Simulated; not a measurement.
# C6H18N2O2Zr: single points with varied inputs

How do the results and run time of C6H18N2O2Zr respond when the settings are drawn wide?

Program: an electronic-structure code, Gaussian basis. Level of theory: the settings change from run to run. These are calculated values, not measurements.

### 1 The geometry

The geometry comes from an earlier relaxation with PBE0-D4 in a triple-zeta def2 set; it is a stationary point, not always the lowest conformer. Zr takes a core potential in def2 sets; no spin-orbit term is included.

29 atoms, charge 0, spin multiplicity 1.

Atoms are counted from 1 here; the program's logs count them from 0.

Bond lengths: C1–C2 1.523 Å, C1–H12 1.093 Å, C1–H13 1.093 Å, C1–H14 1.092 Å, C2–N3 1.447 Å, C2–H15 1.095 Å, C2–H16 1.103 Å, N3–C4 1.444 Å, N3–Zr5 2.046 Å, C4–H17 1.095 Å, C4–H18 1.098 Å, C4–H19 1.101 Å, Zr5–O6 1.947 Å, Zr5–O7 1.947 Å, Zr5–N8 2.046 Å, O6–H20 0.953 Å, O7–H21 0.953 Å, N8–C9 1.444 Å and more. Angles: C2–C1–H12 110.5°, C2–C1–H13 110.6°, C2–C1–H14 111.8°, H12–C1–H13 108.2°, H12–C1–H14 107.5°, H13–C1–H14 108.0°, C1–C2–N3 114.5°, C1–C2–H15 108.9°, C1–C2–H16 108.9°, N3–C2–H15 108.4°, N3–C2–H16 109.4°, H15–C2–H16 106.3°, C2–N3–C4 114.0°, C2–N3–Zr5 126.3°, C4–N3–Zr5 119.7°, N3–C4–H17 110.5°, N3–C4–H18 113.2°, N3–C4–H19 111.3° and more.

Geometry (Å):

| atom | x (Å) | y (Å) | z (Å) |
| --- | --- | --- | --- |
| C1 | -3.39853 | 1.98394 | -1.08478 |
| C2 | -2.58153 | 1.38474 | 0.05207 |
| N3 | -1.51995 | 0.49831 | -0.37377 |
| C4 | -1.98545 | -0.74997 | -0.93163 |
| Zr5 | 0.48793 | 0.87393 | -0.26319 |
| O6 | 0.65990 | 2.40525 | 0.92706 |
| O7 | 1.32748 | 1.15434 | -1.99750 |
| N8 | 1.33048 | -0.83806 | 0.47464 |
| C9 | 0.72676 | -1.50596 | 1.60403 |
| C10 | 2.52686 | -1.48441 | -0.02037 |
| C11 | 3.72728 | -1.39134 | 0.91199 |
| H12 | -4.16572 | 2.65678 | -0.69259 |
| H13 | -2.75570 | 2.55447 | -1.76000 |
| H14 | -3.90475 | 1.21350 | -1.67050 |
| H15 | -2.13860 | 2.19674 | 0.63781 |
| H16 | -3.25929 | 0.84469 | 0.73393 |
| H17 | -1.14162 | -1.41806 | -1.13409 |
| H18 | -2.53077 | -0.62477 | -1.87668 |
| H19 | -2.65384 | -1.27611 | -0.23257 |
| H20 | 1.06466 | 2.89910 | 1.63417 |
| H21 | 1.32759 | 1.38474 | -2.92195 |
| H22 | 1.35300 | -1.48228 | 2.50594 |
| H23 | -0.22727 | -1.03483 | 1.86323 |
| H24 | 0.51476 | -2.56240 | 1.37764 |
| H25 | 2.78896 | -1.03404 | -0.98325 |
| H26 | 2.31281 | -2.54694 | -0.22326 |
| H27 | 3.98361 | -0.34637 | 1.10432 |
| H28 | 4.59755 | -1.88091 | 0.46697 |
| H29 | 3.53340 | -1.87410 | 1.87234 |

### 2 wPBEh/def2-TZVPD

Input file in.yaml:

```yaml
crystal:
  periodic: [false, false, false]
  atoms:
    - {symbol: C, position_ang: [-3.398535, 1.983941, -1.084780]}
    - {symbol: C, position_ang: [-2.581533, 1.384736, 0.052070]}
    - {symbol: N, position_ang: [-1.519948, 0.498313, -0.373767]}
    - {symbol: C, position_ang: [-1.985449, -0.749966, -0.931632]}
    - {symbol: Zr, position_ang: [0.487932, 0.873934, -0.263189]}
    - {symbol: O, position_ang: [0.659905, 2.405255, 0.927058]}
    - {symbol: O, position_ang: [1.327484, 1.154336, -1.997496]}
    - {symbol: N, position_ang: [1.330481, -0.838059, 0.474643]}
    - {symbol: C, position_ang: [0.726761, -1.505957, 1.604031]}
    - {symbol: C, position_ang: [2.526856, -1.484412, -0.020367]}
    - {symbol: C, position_ang: [3.727281, -1.391341, 0.911992]}
    - {symbol: H, position_ang: [-4.165719, 2.656778, -0.692590]}
    - {symbol: H, position_ang: [-2.755704, 2.554466, -1.760002]}
    - {symbol: H, position_ang: [-3.904750, 1.213496, -1.670499]}
    - {symbol: H, position_ang: [-2.138596, 2.196741, 0.637813]}
    - {symbol: H, position_ang: [-3.259286, 0.844686, 0.733930]}
    - {symbol: H, position_ang: [-1.141617, -1.418064, -1.134086]}
    - {symbol: H, position_ang: [-2.530767, -0.624771, -1.876681]}
    - {symbol: H, position_ang: [-2.653844, -1.276108, -0.232569]}
    - {symbol: H, position_ang: [1.064660, 2.899104, 1.634168]}
    - {symbol: H, position_ang: [1.327588, 1.384745, -2.921950]}
    - {symbol: H, position_ang: [1.352996, -1.482278, 2.505943]}
    - {symbol: H, position_ang: [-0.227274, -1.034830, 1.863227]}
    - {symbol: H, position_ang: [0.514764, -2.562404, 1.377641]}
    - {symbol: H, position_ang: [2.788961, -1.034041, -0.983245]}
    - {symbol: H, position_ang: [2.312812, -2.546937, -0.223261]}
    - {symbol: H, position_ang: [3.983609, -0.346368, 1.104322]}
    - {symbol: H, position_ang: [4.597553, -1.880913, 0.466972]}
    - {symbol: H, position_ang: [3.533397, -1.874103, 1.872335]}
basis:
  gaussian: {orbitals: def2-TZVPD}
hamiltonian: {xc: {name: wPBEh}}
output: {forces: true}
```

Started as:

```sh
$ dft run in.yaml --threads 11 --pin off --events-out ev --progress --plain --max-ram 174080MiB --backend cuda --devices 0, --max-vram 75GiB
```

Output (excerpt; [...] marks lines left out):

```text
Functional definition: wPBEh
  name "wPBEh"
  cite "Heyd, Scuseria & Ernzerhof, J. Chem. Phys. 118, 8207 (2003) doi:10.1063/1.1564060"
  cite "Krukau, Vydrov, Izmaylov & Scuseria, J. Chem. Phys. 125, 224106 (2006) doi:10.1063/1.2404663"
  cite "Heyd & Scuseria, J. Chem. Phys. 120, 7274 (2004) doi:10.1063/1.1668634"
  cite "Ernzerhof & Perdew, J. Chem. Phys. 109, 3313 (1998) doi:10.1063/1.476928"
  cite "Perdew, Burke & Ernzerhof, Phys. Rev. Lett. 77, 3865 (1996) doi:10.1103/PhysRevLett.77.3865"
  parent pbe
[...]
3087 factors; their error is unknown
370 factors; integrals over basis functions are off by at most 2.2e-7 eV
[...]
mean field -14865.99279047 eV, -546.3151585179 hartree, gradient 1.7e-5 eV, S^2 0.000000; 0 other end points of the search recorded, 0 dependent functions left out
[...]
reference -14865.99288002 eV, -546.3151618089 hartree; 48, 48 occupied and 530, 530 virtual orbitals, 3087 factors
Total energy: -14865.99288002 eV, -546.3151618089 hartree
Atom 0 at    -3.398535     1.983941    -1.084780 Å, force    -0.015962     0.010929    -0.009690 eV/Å
Atom 1 at    -2.581533     1.384736     0.052070 Å, force    -0.022669     0.016845     0.010132 eV/Å
Atom 2 at    -1.519948     0.498313    -0.373767 Å, force    -0.082412    -0.011950    -0.005745 eV/Å
Atom 3 at    -1.985449    -0.749966    -0.931632 Å, force    -0.017738    -0.023773    -0.013866 eV/Å
[...]
Atom 13 at    -3.904750     1.213496    -1.670499 Å, force    -0.001126     0.005843     0.001535 eV/Å
Atom 14 at    -2.138596     2.196741     0.637813 Å, force    -0.009093    -0.001544    -0.001669 eV/Å
Atom 15 at    -3.259286     0.844686     0.733930 Å, force    -0.001958     0.004519    -0.000716 eV/Å
Atom 16 at    -1.141617    -1.418064    -1.134086 Å, force    -0.010342    -0.000502    -0.006288 eV/Å
Atom 17 at    -2.530767    -0.624771    -1.876681 Å, force     0.000012    -0.003275     0.003557 eV/Å
Atom 18 at    -2.653844    -1.276108    -0.232569 Å, force    -0.002608    -0.001012    -0.004969 eV/Å
Atom 19 at     1.064660     2.899104     1.634168 Å, force     0.017350     0.017507     0.028416 eV/Å
Atom 20 at     1.327588     1.384745    -2.921950 Å, force    -0.002425     0.009136    -0.036509 eV/Å
Atom 21 at     1.352996    -1.482278     2.505943 Å, force    -0.003458    -0.002916    -0.001729 eV/Å
Atom 22 at    -0.227274    -1.034830     1.863227 Å, force     0.006833    -0.005831     0.008233 eV/Å
Atom 23 at     0.514764    -2.562404     1.377641 Å, force     0.001833    -0.000426     0.005362 eV/Å
Atom 24 at     2.788961    -1.034041    -0.983245 Å, force     0.004088    -0.007190     0.004232 eV/Å
Atom 25 at     2.312812    -2.546937    -0.223261 Å, force     0.004749     0.000763    -0.000934 eV/Å
Atom 26 at     3.983609    -0.346368     1.104322 Å, force     0.005936    -0.007991     0.001094 eV/Å
Atom 27 at     4.597553    -1.880913     0.466972 Å, force    -0.001750     0.001438     0.002759 eV/Å
Atom 28 at     3.533397    -1.874103     1.872335 Å, force     0.005113     0.001008    -0.003528 eV/Å
Dipole moment:    -0.016613    -0.029356     0.008624 e Å
```

Run time: 16 s. Hardware: 1 × H100 with 11 threads of AMD EPYC 7R13, shared host; peak host memory 1.4 GiB.

Largest force 0.118 eV/Å, dipole 0.17 D.

### 3 wPBEh/STO-3G

in.yaml, as its differences from that of step 2:

```diff
@@ -33,4 +33,3 @@
 basis:
-  gaussian: {orbitals: def2-TZVPD}
+  gaussian: {orbitals: STO-3G}
 hamiltonian: {xc: {name: wPBEh}}
-output: {forces: true}
```

Started as:

```sh
$ dft run in.yaml --threads 11 --pin off --events-out ev --progress --plain --max-ram 174080MiB --backend cpu
```

Output (excerpt; [...] marks lines left out):

```text
Functional definition: wPBEh
  name "wPBEh"
  cite "Heyd, Scuseria & Ernzerhof, J. Chem. Phys. 118, 8207 (2003) doi:10.1063/1.1564060"
  cite "Krukau, Vydrov, Izmaylov & Scuseria, J. Chem. Phys. 125, 224106 (2006) doi:10.1063/1.2404663"
  cite "Heyd & Scuseria, J. Chem. Phys. 120, 7274 (2004) doi:10.1063/1.1668634"
  cite "Ernzerhof & Perdew, J. Chem. Phys. 109, 3313 (1998) doi:10.1063/1.476928"
  cite "Perdew, Burke & Ernzerhof, Phys. Rev. Lett. 77, 3865 (1996) doi:10.1103/PhysRevLett.77.3865"
  parent pbe
[...]
1309 factors; integrals over basis functions are off by at most 8.3e-5 eV
173 factors; integrals over basis functions are off by at most 1.9e-7 eV
[...]
mean field -108775.43779925 eV, -3997.4236084824 hartree, gradient 2.9e-5 eV, S^2 0.000000; 0 other end points of the search recorded, 0 dependent functions left out
reference -108775.43784332 eV, -3997.4236101021 hartree; 62, 62 occupied and 33, 33 virtual orbitals, 1309 factors
Total energy: -108775.43784332 eV, -3997.4236101021 hartree
```

It took 2.4 s on 11 threads of AMD EPYC 7R13, shared host; peak memory 0.42 GiB.

### 4 PBE0/def2-SVP

Set apart from the defaults: charge +1, multiplicity 2, coordinates scaled by 0.92, a grid of angular degree 23, finite nuclei.

Input file in.yaml:

```yaml
crystal:
  periodic: [false, false, false]
  atoms:
    - {symbol: C, position_ang: [-3.126652, 1.825226, -0.997998]}
    - {symbol: C, position_ang: [-2.375010, 1.273957, 0.047905]}
    - {symbol: N, position_ang: [-1.398352, 0.458448, -0.343866]}
    - {symbol: C, position_ang: [-1.826613, -0.689969, -0.857102]}
    - {symbol: Zr, position_ang: [0.448897, 0.804019, -0.242134]}
    - {symbol: O, position_ang: [0.607112, 2.212834, 0.852893]}
    - {symbol: O, position_ang: [1.221286, 1.061990, -1.837696]}
    - {symbol: N, position_ang: [1.224043, -0.771014, 0.436672]}
    - {symbol: C, position_ang: [0.668620, -1.385480, 1.475709]}
    - {symbol: C, position_ang: [2.324707, -1.365659, -0.018738]}
    - {symbol: C, position_ang: [3.429098, -1.280034, 0.839032]}
    - {symbol: H, position_ang: [-3.832461, 2.444236, -0.637182]}
    - {symbol: H, position_ang: [-2.535248, 2.350109, -1.619202]}
    - {symbol: H, position_ang: [-3.592370, 1.116417, -1.536859]}
    - {symbol: H, position_ang: [-1.967508, 2.021002, 0.586788]}
    - {symbol: H, position_ang: [-2.998543, 0.777111, 0.675215]}
    - {symbol: H, position_ang: [-1.050288, -1.304619, -1.043359]}
    - {symbol: H, position_ang: [-2.328306, -0.574789, -1.726546]}
    - {symbol: H, position_ang: [-2.441537, -1.174020, -0.213964]}
    - {symbol: H, position_ang: [0.979488, 2.667176, 1.503434]}
    - {symbol: H, position_ang: [1.221381, 1.273966, -2.688194]}
    - {symbol: H, position_ang: [1.244756, -1.363696, 2.305467]}
    - {symbol: H, position_ang: [-0.209092, -0.952043, 1.714169]}
    - {symbol: H, position_ang: [0.473583, -2.357412, 1.267429]}
    - {symbol: H, position_ang: [2.565844, -0.951317, -0.904586]}
    - {symbol: H, position_ang: [2.127787, -2.343182, -0.205400]}
    - {symbol: H, position_ang: [3.664921, -0.318659, 1.015976]}
    - {symbol: H, position_ang: [4.229749, -1.730440, 0.429614]}
    - {symbol: H, position_ang: [3.250726, -1.724175, 1.722549]}
basis:
  gaussian: {orbitals: def2-SVP, final_grid: {core_spheres: 8, valence_spheres: 7, degree: 23}, nuclear_model: gaussian}
total_charge: 1
magnetization: {spin_polarized: true, initial_magnetization: 1}
hamiltonian: {xc: {name: PBE0}}
```

Launched as before.

Output:

```text
Functional definition: PBE0
  name "PBE0"
  cite "Adamo & Barone, J. Chem. Phys. 110, 6158 (1999) doi:10.1063/1.478522"
  cite "Perdew, Burke & Ernzerhof, Phys. Rev. Lett. 77, 3865 (1996) doi:10.1103/PhysRevLett.77.3865"
  parent pbe
  parameter a = 0.25
  parameter kappa = 0.804
  parameter beta = 0.06672455060314922
  exchange = (1 - a)*pbe_x(kappa = kappa, mu = beta*pi^2/3) + a*exact_x
  correlation = pbe_c(beta = beta)
2975 factors; their error is unknown
mean field evaluation 1: about -14802.8676 eV, gradient 8.9e1 eV
mean field evaluation 2: about -14775.0966 eV, gradient 1.2e2 eV
mean field evaluation 4: about -14834.9229 eV, gradient 5.2e0 eV
mean field evaluation 8: about -14835.0402 eV, gradient 1.3e-1 eV
mean field evaluation 16: about -14835.0431 eV, gradient 1.1e-3 eV
mean field evaluation 32: about -14834.9194 eV, gradient 4.8e0 eV
mean field -14835.04311259 eV, -545.1777788344 hartree, gradient 4.6e-5 eV, S^2 0.765431; 2 other end points of the search recorded, 0 dependent functions left out
reference -14835.04318908 eV, -545.1777816453 hartree; 48, 47 occupied and 213, 214 virtual orbitals, 2975 factors
Total energy: -14835.04318908 eV, -545.1777816453 hartree
```

It took 12 s on 11 threads of AMD EPYC 7R13, shared host; peak memory 1.7 GiB.

⟨S²⟩ 0.765.

### 5 SPW92/ANO-RCC-VTZP

Options: high accuracy.

Input file in.yaml:

```yaml
crystal:
  periodic: [false, false, false]
  atoms:
    - {symbol: C, position_ang: [-3.398535, 1.983941, -1.084780]}
    - {symbol: C, position_ang: [-2.581533, 1.384736, 0.052070]}
    - {symbol: N, position_ang: [-1.519948, 0.498313, -0.373767]}
    - {symbol: C, position_ang: [-1.985449, -0.749966, -0.931632]}
    - {symbol: Zr, position_ang: [0.487932, 0.873934, -0.263189]}
    - {symbol: O, position_ang: [0.659905, 2.405255, 0.927058]}
    - {symbol: O, position_ang: [1.327484, 1.154336, -1.997496]}
    - {symbol: N, position_ang: [1.330481, -0.838059, 0.474643]}
    - {symbol: C, position_ang: [0.726761, -1.505957, 1.604031]}
    - {symbol: C, position_ang: [2.526856, -1.484412, -0.020367]}
    - {symbol: C, position_ang: [3.727281, -1.391341, 0.911992]}
    - {symbol: H, position_ang: [-4.165719, 2.656778, -0.692590]}
    - {symbol: H, position_ang: [-2.755704, 2.554466, -1.760002]}
    - {symbol: H, position_ang: [-3.904750, 1.213496, -1.670499]}
    - {symbol: H, position_ang: [-2.138596, 2.196741, 0.637813]}
    - {symbol: H, position_ang: [-3.259286, 0.844686, 0.733930]}
    - {symbol: H, position_ang: [-1.141617, -1.418064, -1.134086]}
    - {symbol: H, position_ang: [-2.530767, -0.624771, -1.876681]}
    - {symbol: H, position_ang: [-2.653844, -1.276108, -0.232569]}
    - {symbol: H, position_ang: [1.064660, 2.899104, 1.634168]}
    - {symbol: H, position_ang: [1.327588, 1.384745, -2.921950]}
    - {symbol: H, position_ang: [1.352996, -1.482278, 2.505943]}
    - {symbol: H, position_ang: [-0.227274, -1.034830, 1.863227]}
    - {symbol: H, position_ang: [0.514764, -2.562404, 1.377641]}
    - {symbol: H, position_ang: [2.788961, -1.034041, -0.983245]}
    - {symbol: H, position_ang: [2.312812, -2.546937, -0.223261]}
    - {symbol: H, position_ang: [3.983609, -0.346368, 1.104322]}
    - {symbol: H, position_ang: [4.597553, -1.880913, 0.466972]}
    - {symbol: H, position_ang: [3.533397, -1.874103, 1.872335]}
basis:
  gaussian: {orbitals: ANO-RCC-VTZP}
hamiltonian: {xc: {name: SPW92}}
accuracy: high
output: {forces: true}
```

Started as:

```sh
$ dft run in.yaml --threads 11 --pin off --events-out ev --progress --plain --max-ram 174080MiB --backend cuda --devices 0, --max-vram 75GiB
```

Output (excerpt; [...] marks lines left out):

```text
Functional definition: SPW92
  name "SPW92"
  cite "Dirac, Proc. Camb. Phil. Soc. 26, 376 (1930) doi:10.1017/S0305004100016108"
  cite "Slater, Phys. Rev. 81, 385 (1951) doi:10.1103/PhysRev.81.385"
  cite "Perdew & Wang, Phys. Rev. B 45, 13244 (1992) doi:10.1103/PhysRevB.45.13244"
[...]
12053 factors; integrals over basis functions are off by at most 4.6e-9 eV
[...]
mean field -111288.40155555 eV, -4089.7733231786 hartree, gradient 7.4e-8 eV, S^2 0.000000; 0 other end points of the search recorded, 0 dependent functions left out
[...]
reference -111288.40156942 eV, -4089.7733236883 hartree; 62, 62 occupied and 558, 558 virtual orbitals, 12053 factors
Total energy: -111288.40156942 eV, -4089.7733236883 hartree
Relativity: scalar
Atom 0 at    -3.398535     1.983941    -1.084780 Å, force     0.284568    -0.222931     0.363057 eV/Å
[...]
Atom 19 at     1.064660     2.899104     1.634168 Å, force     0.272584     0.341129     0.489010 eV/Å
Atom 20 at     1.327588     1.384745    -2.921950 Å, force     0.003901     0.153328    -0.637491 eV/Å
Atom 21 at     1.352996    -1.482278     2.505943 Å, force     0.207463     0.007897     0.238617 eV/Å
Atom 22 at    -0.227274    -1.034830     1.863227 Å, force    -0.275358     0.155589     0.052094 eV/Å
Atom 23 at     0.514764    -2.562404     1.377641 Å, force    -0.034406    -0.294716    -0.087493 eV/Å
Atom 24 at     2.788961    -1.034041    -0.983245 Å, force     0.051405     0.157022    -0.281893 eV/Å
Atom 25 at     2.312812    -2.546937    -0.223261 Å, force    -0.086934    -0.294794    -0.030636 eV/Å
Atom 26 at     3.983609    -0.346368     1.104322 Å, force     0.044427     0.268329     0.035750 eV/Å
Atom 27 at     4.597553    -1.880913     0.466972 Å, force     0.204043    -0.123108    -0.106922 eV/Å
Atom 28 at     3.533397    -1.874103     1.872335 Å, force    -0.083232    -0.134253     0.261798 eV/Å
Dipole moment:    -0.028533    -0.050666     0.015023 e Å
```

Wall time 94 s (1 × H100 with 11 threads of AMD EPYC 7R13, shared host); peak host memory 4.4 GiB.

Largest force 0.950 eV/Å, dipole 0.29 D.

### 6 wB97X/def2-SVPD

Set apart from the defaults: charge +1, multiplicity 2, the search for lower states set to light.

in.yaml, as its differences from that of step 5:

```diff
@@ -33,5 +33,7 @@
 basis:
-  gaussian: {orbitals: ANO-RCC-VTZP}
-hamiltonian: {xc: {name: SPW92}}
-accuracy: high
+  gaussian: {orbitals: def2-SVPD}
+total_charge: 1
+magnetization: {spin_polarized: true, initial_magnetization: 1}
+hamiltonian: {xc: {name: wB97X}}
+scf: {lower_state_search: light}
 output: {forces: true}
```

Same command.

Output (excerpt; [...] marks lines left out):

```text
Functional definition: wB97X
  name "wB97X"
  cite "Chai & Head-Gordon, J. Chem. Phys. 128, 084106 (2008) doi:10.1063/1.2834918"
  cite "Becke, J. Chem. Phys. 107, 8554 (1997) doi:10.1063/1.475007"
[...]
  # The coefficients of nought are those of the uniform gas.
[...]
      + exact_x_lr(omega)
[...]
      + integral(e_c_pw_opposite_spin*poly(b97_u_opposite, 1, cos1, cos2, cos3, cos4))
3208 factors; their error is unknown
1206 factors; integrals over basis functions are off by at most 2.1e-6 eV
[...]
mean field -14855.26140953 eV, -545.9207875424 hartree, gradient 4.0e-6 eV, S^2 0.775927; 2 other end points of the search recorded, 0 dependent functions left out
[...]
reference -14855.26134531 eV, -545.9207851823 hartree; 48, 47 occupied and 336, 337 virtual orbitals, 3208 factors
Total energy: -14855.26134531 eV, -545.9207851823 hartree
[...]
Atom 19 at     1.064660     2.899104     1.634168 Å, force     0.044089     0.330879     0.097206 eV/Å
Atom 20 at     1.327588     1.384745    -2.921950 Å, force     0.097905     0.088290    -0.245066 eV/Å
Atom 21 at     1.352996    -1.482278     2.505943 Å, force     0.330445     0.006207    -0.037470 eV/Å
Atom 22 at    -0.227274    -1.034830     1.863227 Å, force    -0.115274     0.093862     0.019728 eV/Å
Atom 23 at     0.514764    -2.562404     1.377641 Å, force     0.135638    -0.056969    -0.151397 eV/Å
Atom 24 at     2.788961    -1.034041    -0.983245 Å, force    -0.011639     0.135870    -0.139320 eV/Å
Atom 25 at     2.312812    -2.546937    -0.223261 Å, force    -0.202438    -0.039007     0.115344 eV/Å
Atom 26 at     3.983609    -0.346368     1.104322 Å, force     0.097367     0.180844     0.009659 eV/Å
Atom 27 at     4.597553    -1.880913     0.466972 Å, force    -0.002151    -0.056075    -0.185778 eV/Å
Atom 28 at     3.533397    -1.874103     1.872335 Å, force    -0.025336    -0.130983     0.166034 eV/Å
Dipole moment:     0.407176    -0.839711     0.396371 e Å
```

It took 19 s on 1 × H100 with 11 threads of AMD EPYC 7R13, shared host; peak host memory 1.6 GiB.

Largest force 3.901 eV/Å, ⟨S²⟩ 0.776.

(Part 1 of 2 ends here.)
